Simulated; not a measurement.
# MnIr: a response run at many settings, part 2 of 4

This session takes MnIr and sets out to find the equilibrium cell, relax to small forces and stress and vary one setting at a time.

DFT LDA, scalar-relativistic, plane waves, PAW. The steps go on from the part before.

### Step 4. Full relaxation

input.yaml reads:

```yaml
crystal:
  lattice:
    - [2.596856165, 0.0, 0.0]
    - [0.0, 2.596856165, 0.0]
    - [0.0, 0.0, 3.5717328105]
  atoms:
    - { symbol: Mn, position: [0.5, 0.5, 0.5], spin: -0.19 }
    - { symbol: Ir, position: [0.0, 0.0, 0.0], spin: 0.03 }
basis:
  ecutwfc: 420
kpoints:
  mp_grid: { grid: [16, 16, 12] }
hamiltonian:
  xc: lda
scf:
  occupations: { method: gaussian, width: 0.1 }
output:
  forces: true
  stress: true
  eigenvalues: true
  populations: true
  write_density: true
  write_potential: true
  elf: true
  volumetric_format: npy
magnetization:
  spin_polarized: true
relax:
  adjacent_minimum: "off"
  f_tol: 0.005
  max_steps: 80
  cell: { stress_tol: 0.05 }
```

Started as:

```bash
$ dft run input.yaml --threads 1 --pin off --max-ram 3072MiB --backend cpu --events-out ev --progress --plain --runs-dir out
```

What it wrote:

```text
Warning: RAYON_NUM_THREADS=1 ignored (pool sized by the plan → 1); use --threads N
Engine: dft, x86_64-unknown-linux-gnu
Pseudopotentials: kind: paw
Pseudopotential: Mn, paw, valence charge 15, recommended cutoff 420 eV (normal), Mn.paw
Pseudopotential: Ir, paw, valence charge 17, recommended cutoff 420 eV (normal), Ir.paw
Functional definition: SPW92
  exchange = slater_x
  correlation = pw_c
Crystal: 2 atoms, lattice volume = 24.087 Å³
Basis set: ecut = 420 eV, 487 PW (Γ)
Bands: 21, of which v1, the nominal top of the filled ones, is band 16 counted from 1 (15 counted from 0)
Symmetry: 16 space group operations
Space group: P4/mmm (ITA 123), of the structure as read, at distance tolerance 2.9e-5 Å
Magnetic group: BNS 123.339 (UNI 999), of the structure as read, at distance tolerance 2.9e-5 Å
k-points: 315 of 3072
Non-local potential: Mn, projectors of the file, l = 0: 3, l = 1: 2, l = 2: 3, l = 3: 1
Non-local potential: Ir, projectors of the file, l = 0: 3, l = 1: 2, l = 2: 2, l = 3: 1
PAW form: soft (Blöchl's): semilocal exchange-correlation on the pseudo side does not see the compensation charge
PAW frozen core: Mn, regenerated for the run's functional, and the local potential with it (the file was generated under x = pbe(κ = 0.804, μ = 0.2195149727645171), c = pbe(β = 0.06672455060314922))
PAW frozen core: Ir, regenerated for the run's functional, and the local potential with it (the file was generated under x = pbe(κ = 0.804, μ = 0.2195149727645171), c = pbe(β = 0.06672455060314922))
PAW one-centre angular grid: Mn, 590 points (default); XC on 64 Gauss nodes
PAW one-centre angular grid: Ir, 590 points (default); XC on 64 Gauss nodes
Initial density: superposition of atomic densities (chi_scale 0.1, normalization cell)
Starting moments: Σ|m| = 0.22 μB on 2 of 2 sites
Initial wavefunctions: pseudopotential atomic-orbital guess
Functional: x = slater, c = lda
SCF iter   1: F=—  HF=-15505.496856 eV  |F-HF|=—  |Δ(HF+E_count)|=         —  Δρ=6.35e-2 (↑6.31e-2 ↓6.35e-2)  dr2=2.79e0  dr2_m=9.14e-4  M=-0.150 μB ∫|m|=0.196 μB  β_m=0.30  ethr=3.10e-3  ⟨swp⟩=4.2  Hψ=48649  notcnv=0
Mixer restart at iter 1: flushing history
preconditioner: auto → none  [metal: Δε(μ)=0.002 eV  Ē_g=7.743 eV  σ=0.100 eV  W_gap=0.01  n_scr=6 (ndim 8)  ℏωp=30.3 eV  f_vac=0.000  D(μ)=2.20/eV (n_scr^D=28)  sad-step TF]
SCF iter   2: F=—  HF=-15504.234918 eV  |F-HF|=—  |Δ(HF+E_count)|=    1.26e0  Δρ=2.62e-2 (↑2.62e-2 ↓2.57e-2)  dr2=5.96e-1  dr2_m=4.36e-4  M=-0.150 μB ∫|m|=0.198 μB  β_m=0.37  ethr=3.10e-3  ⟨swp⟩=2.1  Hψ=23827  notcnv=0  defer=307
SCF iter   3: F=—  HF=-15504.462478 eV  |F-HF|=—  |Δ(HF+E_count)|=   2.28e-1  Δρ=7.39e-3 (↑7.39e-3 ↓6.92e-3)  dr2=2.42e-2  dr2_m=2.47e-4  M=-0.158 μB ∫|m|=0.201 μB  β_m=0.37  ethr=1.86e-3  ⟨swp⟩=2.2  Hψ=21213  notcnv=0  defer=307
SCF iter   4: F=—  HF=-15504.682443 eV  |F-HF|=—  |Δ(HF+E_count)|=         —  Δρ=7.79e-3 (↑7.24e-3 ↓7.79e-3)  dr2=4.01e-2  dr2_m=1.03e-4  M=-0.160 μB ∫|m|=0.198 μB  β_m=0.37  ethr=7.55e-5  ⟨swp⟩=2.0  Hψ=20280  notcnv=0  defer=295
Mixer restart at iter 4: flushing history
SCF iter   5: F=—  HF=-15504.844978 eV  |F-HF|=—  |Δ(HF+E_count)|=   1.63e-1  Δρ=2.60e-3 (↑2.60e-3 ↓2.52e-3)  dr2=4.76e-3  dr2_m=6.26e-5  M=-0.163 μB ∫|m|=0.198 μB  β_m=0.36  ethr=7.55e-5  ⟨swp⟩=2.3  Hψ=23269  notcnv=0  defer=304
SCF iter   6: F=—  HF=-15504.888599 eV  |F-HF|=—  |Δ(HF+E_count)|=   4.36e-2  Δρ=4.18e-3 (↑3.92e-3 ↓4.18e-3)  dr2=1.49e-2  dr2_m=2.14e-5  M=-0.161 μB ∫|m|=0.197 μB  β_m=0.16  ethr=1.49e-5  ⟨swp⟩=2.6  Hψ=26726  notcnv=0  defer=304  recentre
SCF iter   7: F=—  HF=-15504.920289 eV  |F-HF|=—  |Δ(HF+E_count)|=   3.17e-2  Δρ=1.31e-3 (↑1.09e-3 ↓1.31e-3)  dr2=7.70e-4  dr2_m=1.81e-5  M=-0.163 μB ∫|m|=0.198 μB  β_m=0.48  ethr=1.49e-5  ⟨swp⟩=2.0  Hψ=22593  notcnv=0  defer=305
SCF iter   8: F=—  HF=-15504.970120 eV  |F-HF|=—  |Δ(HF+E_count)|=   4.98e-2  Δρ=9.02e-4 (↑9.02e-4 ↓5.70e-4)  dr2=6.24e-4  dr2_m=6.86e-6  M=-0.162 μB ∫|m|=0.195 μB  β_m=0.41  ethr=2.41e-6  ⟨swp⟩=2.6  Hψ=25406  notcnv=0  defer=306
SCF iter   9: F=—  HF=-15504.970401 eV  |F-HF|=—  |Δ(HF+E_count)|=   2.81e-4  Δρ=4.35e-4 (↑4.35e-4 ↓7.84e-5)  dr2=4.93e-5  dr2_m=1.10e-5  M=-0.161 μB ∫|m|=0.193 μB  β_m=0.71  ethr=1.95e-6  ⟨swp⟩=1.4  Hψ=16579  notcnv=0  defer=305
SCF iter  10: F=-15504.970488 eV  HF=-15504.970573 eV  |F-HF|=8.45e-5  |Δ(HF+E_count)|=   1.72e-4  Δρ=9.28e-4 (↑4.12e-4 ↓9.28e-4)  dr2=7.78e-5  dr2_m=9.58e-5  M=-0.153 μB ∫|m|=0.185 μB  β_m=0.71  ethr=1.54e-7  ⟨swp⟩=2.2  Hψ=22052  notcnv=0  defer=305
SCF iter  11: F=-15504.969976 eV  HF=-15504.970377 eV  |F-HF|=4.01e-4  |Δ(HF+E_count)|=   1.96e-4  Δρ=1.81e-3 (↑2.97e-4 ↓1.81e-3)  dr2=9.80e-4  dr2_m=1.69e-4  M=-0.141 μB ∫|m|=0.170 μB  β_m=0.71  ethr=1.54e-7  ⟨swp⟩=2.5  Hψ=23612  notcnv=0  defer=305  recentre
SCF iter  12: F=-15504.970551 eV  HF=-15504.970560 eV  |F-HF|=9.12e-6  |Δ(HF+E_count)|=   1.84e-4  Δρ=9.14e-4 (↑9.14e-4 ↓7.16e-4)  dr2=1.01e-5  dr2_m=1.46e-4  M=-0.141 μB ∫|m|=0.171 μB  β_m=0.67  ethr=1.54e-7  ⟨swp⟩=2.7  Hψ=24648  notcnv=0  defer=304
SCF iter  13: F=-15504.970548 eV  HF=-15504.970608 eV  |F-HF|=6.04e-5  |Δ(HF+E_count)|=   4.78e-5  Δρ=1.17e-3 (↑8.48e-4 ↓1.17e-3)  dr2=4.31e-5  dr2_m=2.22e-4  M=-0.121 μB ∫|m|=0.146 μB  β_m=0.45  ethr=3.14e-8  ⟨swp⟩=2.4  Hψ=22306  notcnv=0  defer=304
SCF iter  14: F=-15504.970595 eV  HF=-15504.970634 eV  |F-HF|=3.98e-5  |Δ(HF+E_count)|=   2.62e-5  Δρ=1.13e-3 (↑9.82e-4 ↓1.13e-3)  dr2=1.29e-5  dr2_m=2.45e-4  M=-0.099 μB ∫|m|=0.120 μB  β_m=0.51  ethr=3.14e-8  ⟨swp⟩=2.1  Hψ=21698  notcnv=0  defer=304
SCF iter  15: F=-15504.970638 eV  HF=-15504.970662 eV  |F-HF|=2.45e-5  |Δ(HF+E_count)|=   2.80e-5  Δρ=9.26e-4 (↑8.96e-4 ↓9.26e-4)  dr2=1.59e-6  dr2_m=1.83e-4  M=-0.067 μB ∫|m|=0.082 μB  β_m=0.89  ethr=3.14e-8  ⟨swp⟩=2.6  Hψ=23415  notcnv=0  defer=304
SCF iter  16: F=-15504.970582 eV  HF=-15504.970625 eV  |F-HF|=4.30e-5  |Δ(HF+E_count)|=   3.72e-5  Δρ=1.19e-3 (↑1.19e-3 ↓1.00e-3)  dr2=1.50e-5  dr2_m=2.65e-4  M=-0.109 μB ∫|m|=0.133 μB  β_m=0.33  ethr=4.97e-9  ⟨swp⟩=3.1  Hψ=27365  notcnv=0  defer=304  recentre
SCF iter  17: F=-15504.970668 eV  HF=-15504.970680 eV  |F-HF|=1.16e-5  |Δ(HF+E_count)|=   5.47e-5  Δρ=5.87e-4 (↑5.12e-4 ↓5.87e-4)  dr2=5.86e-6  dr2_m=6.46e-5  M=-0.028 μB ∫|m|=0.034 μB  β_m=0.39  ethr=4.97e-9  ⟨swp⟩=3.5  Hψ=29214  notcnv=0  defer=304
SCF iter  18: F=-15504.970659 eV  HF=-15504.970676 eV  |F-HF|=1.79e-5  |Δ(HF+E_count)|=   3.50e-6  Δρ=7.51e-4 (↑7.51e-4 ↓7.41e-4)  dr2=2.36e-6  dr2_m=1.21e-4  M=0.046 μB ∫|m|=0.056 μB  β_m=0.58  ethr=4.97e-9  ⟨swp⟩=3.5  Hψ=29677  notcnv=0  defer=304
SCF iter  19: F=-15504.970677 eV  HF=-15504.970678 eV  |F-HF|=1.74e-6  |Δ(HF+E_count)|=   1.92e-6  Δρ=2.39e-4 (↑2.24e-4 ↓2.39e-4)  dr2=1.80e-7  dr2_m=1.17e-5  M=0.014 μB ∫|m|=0.017 μB  β_m=0.79  ethr=4.97e-9  ⟨swp⟩=2.9  Hψ=26737  notcnv=0  defer=304
SCF iter  20: F=-15504.970678 eV  HF=-15504.970678 eV  |F-HF|=3.62e-8  |Δ(HF+E_count)|=   1.15e-7  Δρ=1.75e-5 (↑9.70e-6 ↓1.75e-5)  dr2=6.47e-8  dr2_m=2.40e-8  M=0.001 μB ∫|m|=0.001 μB  β_m=0.85  ethr=5.64e-10  ⟨swp⟩=3.1  Hψ=27455  notcnv=0  defer=304
SCF iter  21: F=-15504.970678 eV  HF=-15504.970678 eV  |F-HF|=1.29e-8  |Δ(HF+E_count)|=   1.56e-8  Δρ=1.77e-5 (↑1.36e-5 ↓1.77e-5)  dr2=1.26e-8  dr2_m=5.31e-8  M=0.001 μB ∫|m|=0.001 μB  β_m=0.78  ethr=2.02e-10  ⟨swp⟩=2.3  Hψ=18452  notcnv=0  defer=304
SCF iter  22: F=-15504.970678 eV  HF=-15504.970678 eV  |F-HF|=5.42e-10  |Δ(HF+E_count)|=   1.89e-9  Δρ=1.01e-6 (↑8.28e-7 ↓1.01e-6)  dr2=6.40e-10  dr2_m=1.01e-10  M=0.000 μB ∫|m|=0.000 μB  β_m=0.65  ethr=3.93e-11  ⟨swp⟩=2.4  Hψ=23186  notcnv=0  defer=304
SCF iter  23: F=-15504.970678 eV  HF=-15504.970678 eV  |F-HF|=7.82e-11  |Δ(HF+E_count)|=  1.89e-10  Δρ=4.67e-7 (↑4.67e-7 ↓2.29e-7)  dr2=8.73e-11  dr2_m=9.54e-12  M=-0.000 μB ∫|m|=0.000 μB  ethr=2.00e-12  ⟨swp⟩=6.7  Hψ=72796  notcnv=0
at 5 of the mixer's solves, the last at iteration 14, it left a direction of its history that read negative out of its fit and stepped the other way along it
WARN: the starting moments were not kept: the SCF closed with an absolute magnetisation of 8.9e-5 μB, where they sum to 0.22 μB in size (2 sites). That is at most 0.1 of that sum. Measured as dr2_m measures the in/out step, that magnetisation stands 9.3e-9 eV from none, at or under the dr2_threshold of 1.0e-7 eV: it is no larger than a step whose dr2_m would equal this threshold. The system may hold no moment; this SCF shows only that its start led to no more than that. To try another start: raise the starting moments (crystal.atoms[].spin, magnetization.per_species, magnetization.initial_magnetization, or on a non-collinear deck that types none of these the spinor_matrix: blocks that start its atoms; where the total moment is fixed, keep their sum and leave initial_magnetization as it is; typed ones take the place of any that the run laid by itself, positive ones on a crystal's lanthanoids without a Hubbard term where scf.initial_density.shell_occupations: [] is typed) or, if the notice of its spin-set hold's release reads "site moments contracting" or "site moments show no strong build", lengthen the hold (scf.mixing.spin_hold: { on: { confirm: 4 } }). Each may lead to a state that holds a moment. A second SCF, from the converged charge density, with the starting moments and any scf.initial_density.shell_occupations laid on it anew, would have followed, and was not run: the deck does not ask for one (magnetization.retry_lost_moments is false, the default). To let it run, set magnetization.retry_lost_moments: true and run the deck again, where that key's refused combinations let it; where memory then withholds it, that run's warning says so.
SCF 1 converged in 23 iterations: F = -15504.970678 eV  dr2 = 8.73e-11
relax step   1: F+E_penalty+E_count = -15504.97067849 eV  Δ(F+E_penalty+E_count) = +0.000e0 eV  max|allowed force component| = 2.534e-29 eV/Å  Δτ_max = 0.0000 Å  P = +0.111 GPa  Ω = 24.087 Å³  (23 SCF iters, dr2 threshold 1.00e-7 eV, accepted)
[... 16 lines left out ...]
relax step   2: F+E_penalty+E_count = -15504.97085353 eV  Δ(F+E_penalty+E_count) = -1.750e-4 eV  max|allowed force component| = 1.814e-29 eV/Å  Δτ_max = 0.0000 Å  P = -0.135 GPa  Ω = 24.098 Å³  energy of the carried Pulay correction = -7.382e-6 eV  (8 SCF iters, dr2 threshold 2.00e-7 eV, accepted)
[... 11 lines left out ...]
relax step   3: F+E_penalty+E_count = -15504.97087635 eV  Δ(F+E_penalty+E_count) = -2.282e-5 eV  max|allowed force component| = 3.578e-28 eV/Å  Δτ_max = 0.0000 Å  P = +0.012 GPa  Ω = 24.090 Å³  energy of the carried Pulay correction = -3.388e-6 eV  (6 SCF iters, dr2 threshold 1.52e-7 eV, accepted)
[... 15 lines left out ...]
relax step   4: F+E_penalty+E_count = -15504.97088134 eV  Δ(F+E_penalty+E_count) = -4.986e-6 eV  max|allowed force component| = 3.704e-28 eV/Å  Δτ_max = 0.0000 Å  P = +0.012 GPa  Ω = 24.090 Å³  stress off target by 1.25e-2 GPa  SCF on the basis re-selected at this cell (its energy is not comparable with the rows above)  (11 SCF iters)
basis re-selected at this cell: Δ(F+E_penalty+E_count) = -4.986e-6 eV, ΔP = +0.000 GPa vs the last step (what re-selecting the basis moved, of the pressure what is left beyond the Pulay correction that the steps carried, after the strain that the cell walked since its last selection, with what the two solves' SCF thresholds leave and, on support functions, any second-order correction that the steps lacked; it is no measure of the basis error at this ecutwfc). This SCF's stress stands 1.25e-2 GPa from its target on what of the cell is left free (relax.cell.stress_tol is 5.00e-2 GPa) and its largest allowed force component is 3.70e-28 eV/Å (relax.f_tol is 5.00e-3 eV/Å): within both
SCF converged after 11 iterations
Magnetization: 0.0000 μB (16.0000 up, 16.0000 down)
Absolute magnetization: 0.0000 μB (∫|ρ↑−ρ↓|, with the PAW one-centre terms)
Spin contamination: 0.0000 ħ² per cell (⟨S²⟩ above its minimum at these occupations)
Per-site moments (μB) at R_I (Å): [(1.5912513213286688e-7, 1.0561126910503889), (-1.5864535347008118e-8, 1.0561126910503889)]
Free energy (F): -15504.970881 eV
Harris-Foulkes:  -15504.970881 eV  (|F-HF|=5.46e-12)
Internal energy: -15504.958749 eV  (E = F + TS)
E sigma→0 (E₀):  -15504.964815 eV
Entropy (-TS):   -0.012133 eV (-6.066 meV/atom)
Fermi energy:    23.965400 eV
--- Per-component energies (eV) ---
  E_band       = -215.836190
  E_kinetic    = 934.432824
  E_local      = -2574.918189  (includes V_loc(G=0)·N_el)
  E_nonlocal   = 321.590736
  E_hartree    = 1042.684464
  E_xc         = -382.909772
  E_vxc        = -449.852327  (∫ρ·V_xc dr)
  E_paw        = -10192.770303  (= ΣΔE_a)
  E_vpaw       = -532.458226  (= ΣTr[D̂ρ^β])
  E_aug_tail   = 0.000036  (compensation charges beyond the density's cutoff)
  E_ewald      = -4653.864098
  E_core_change = 0.795555  (= ΣΔE_core)
  E_smearing   = -0.012133  (= −TS)
  E_closure    = 0.000000  (closes the sum)
  Σ components = -15504.970881   (vs F -15504.970881, Δ=0.00e0)
--- Forces (eV/Å), atoms counted from 1 ---
  atom   1  Mn    -0.00000000    -0.00000000     0.00000000
  atom   2  Ir     0.00000000     0.00000000     0.00000000
  max |Σ_I F_I| component: 5.40e-28 eV/Å
--- Stress (GPa, compression-positive) ---
        0.012545      -0.000000       0.000000
       -0.000000       0.012545      -0.000000
        0.000000      -0.000000       0.011407
  P = ⅓ Tr σ = 0.0122 GPa (0.122 kbar)
--- Band table (eV; the first three rows and the last of 630) ---
  k-point 0 ↑: bands = ["-68.8367", "-54.6539", "-25.7164", "-25.3711", "-25.3711", "-23.7450", "-23.6048", "-23.6048", "13.6881", "17.0530", "17.1153", "21.3092", "21.3092", "22.2689", "23.6103", "24.0926", "25.4554", "25.9006", "25.9006", "27.0760", "37.1300"]
  k-point 1 ↑: bands = ["-68.8367", "-54.6539", "-25.7122", "-25.3700", "-25.3700", "-23.7518", "-23.6061", "-23.6061", "13.7843", "17.1141", "17.1449", "21.3554", "21.3554", "22.2079", "23.6385", "24.0261", "25.4204", "25.7682", "25.7682", "26.6789", "37.3678"]
  k-point 2 ↑: bands = ["-68.8366", "-54.6541", "-25.7007", "-25.3671", "-25.3671", "-23.7707", "-23.6094", "-23.6094", "14.0613", "17.2291", "17.2918", "21.4926", "21.4926", "22.0394", "23.7216", "23.8323", "25.3189", "25.4079", "25.4079", "25.6896", "38.0386"]
  k-point 314 ↓: bands = ["-68.7568", "-54.5932", "-25.9342", "-25.9342", "-25.5162", "-23.8607", "-23.8607", "-23.7923", "17.1472", "18.9114", "18.9114", "20.6287", "21.5829", "21.5829", "23.0300", "23.7975", "25.4078", "26.4606", "32.8641", "32.8641", "34.1766"]
--- Relaxed structure (3 steps of the walk, 3 accepted, 1 SCFs on fresh bases) ---
  F+E_penalty+E_count = -15504.97088134 eV   max|allowed force component| = 3.704e-28 eV/Å   (the final SCF, on the basis selected at the relaxed cell)
  cell:  # Å, volume = 24.0896 Å³
    - [2.5998767148543465, 1.0823726599506331e-35, 0.0]
    - [1.0823726599506331e-35, 2.5998767148543465, 0.0]
    - [0.0, 0.0, 3.5638851515664998]
  atoms:
    - { symbol: Mn, position: [0.5, 0.5, 0.5000000000000001] }
    - { symbol: Ir, position: [-6.952866112486571e-36, 0.0, 0.0] }
--- Löwdin populations: 2 sites ---
  site symbol       q [e]    m [muB]
     0     Mn     14.8556     0.0000
     1     Ir     16.7722    -0.0000
  spilling = 0.011631 (of n_electrons = 32.000000)
```

Wall time 58 s (1 thread of Intel Xeon 6975P-C (Granite Rapids), shared host); peak memory 0.59 GiB.

The steps of the relaxation:

| step | energy from step 1 (eV/cell) | largest force component (eV/Å) | pressure (GPa) | volume (Å³) |
| --- | --- | --- | --- | --- |
| 1 | 0.0000 | 0.0000 | 0.11 | 24.09 |
| 2 | -0.0002 | 0.0000 | -0.13 | 24.10 |
| 3 | -0.0002 | 0.0000 | 0.01 | 24.09 |
| 4 | -0.0002 | 0.0000 | 0.01 | 24.09 |

Step 1 is the start. Step 4 repeats the geometry before it on a plane-wave basis chosen anew for that cell, so its energy need not be comparable with the rows above.

|  | before | after | change |
| --- | --- | --- | --- |
| a (Å) | 2.597 | 2.600 | +0.1 % |
| b (Å) | 2.597 | 2.600 | +0.1 % |
| c (Å) | 3.572 | 3.564 | -0.2 % |
| volume (Å³/atom) | 12.04 | 12.04 | 0.0 % |
| shortest distance (Å) | 2.561 | 2.560 | 0.0 % |
| space group (0.01 Å) | P4/mmm | P4/mmm | same |

The run keeps the 16 symmetry operations of the start, so it could not have lowered the symmetry.

Site by site:

| atom | Löwdin electrons |
| --- | --- |
| Mn1 | 14.86 |
| Ir2 | 16.77 |

The Löwdin counts miss 0.37 of the 32 electrons, which the atomic orbitals do not span, so they are no charges.

Density in a lattice plane of the grid's cell (edges 2.60 and 3.56 Å, at 0.000 of the third edge), which holds Ir.

Ten even steps from ' ' (0.21 e/Å³) to '@' (9.02 e/Å³):
```
@@@@@@##==::..          ..::==##@@@@
@@%%##++--::..          ..::--++##%%
**++==--::..              ..::--==++
----::....                  ....::--
......                          ....
                                    
                                    
                                    
                                    
                                    
                                    
                                    
                                    
                                    
......                          ....
----::....                  ....::--
**++==--::..              ..::--==++
@@%%##++--::..          ..::--++##%%
@@@@@@##==::..          ..::==##@@@@
@@@@@@%%++--..          ..--++%%@@@@
```
Columns run along the first of these edges and rows up along the second, over one cell in 18 and 20 even steps from the bottom left corner. Atoms in the plane (fractional): Ir at (1.00, 0.00).

ELF in the same plane.

Values, 12 rows by 8 columns:
```
0.55 0.64 0.53 0.29 0.34 0.29 0.53 0.64
0.66 0.60 0.39 0.29 0.35 0.29 0.39 0.60
0.41 0.36 0.31 0.34 0.37 0.34 0.31 0.36
0.28 0.30 0.35 0.36 0.35 0.36 0.35 0.30
0.27 0.29 0.31 0.32 0.32 0.32 0.31 0.29
0.24 0.25 0.28 0.30 0.30 0.30 0.28 0.25
0.27 0.29 0.31 0.32 0.32 0.32 0.31 0.29
0.28 0.30 0.35 0.36 0.35 0.36 0.35 0.30
0.41 0.36 0.31 0.34 0.37 0.34 0.31 0.36
0.66 0.60 0.39 0.29 0.35 0.29 0.39 0.60
0.55 0.64 0.53 0.29 0.34 0.29 0.53 0.64
0.28 0.57 0.59 0.31 0.35 0.31 0.59 0.57
```
Columns run along the first of these edges and rows up along the second, over one cell in 8 and 12 even steps from the bottom left corner. Atoms in the plane (fractional): Ir at (1.00, 0.00).

Both are smooth fields of the valence electrons: close to the nuclei they are not physical.

[end of part 2 of 4]
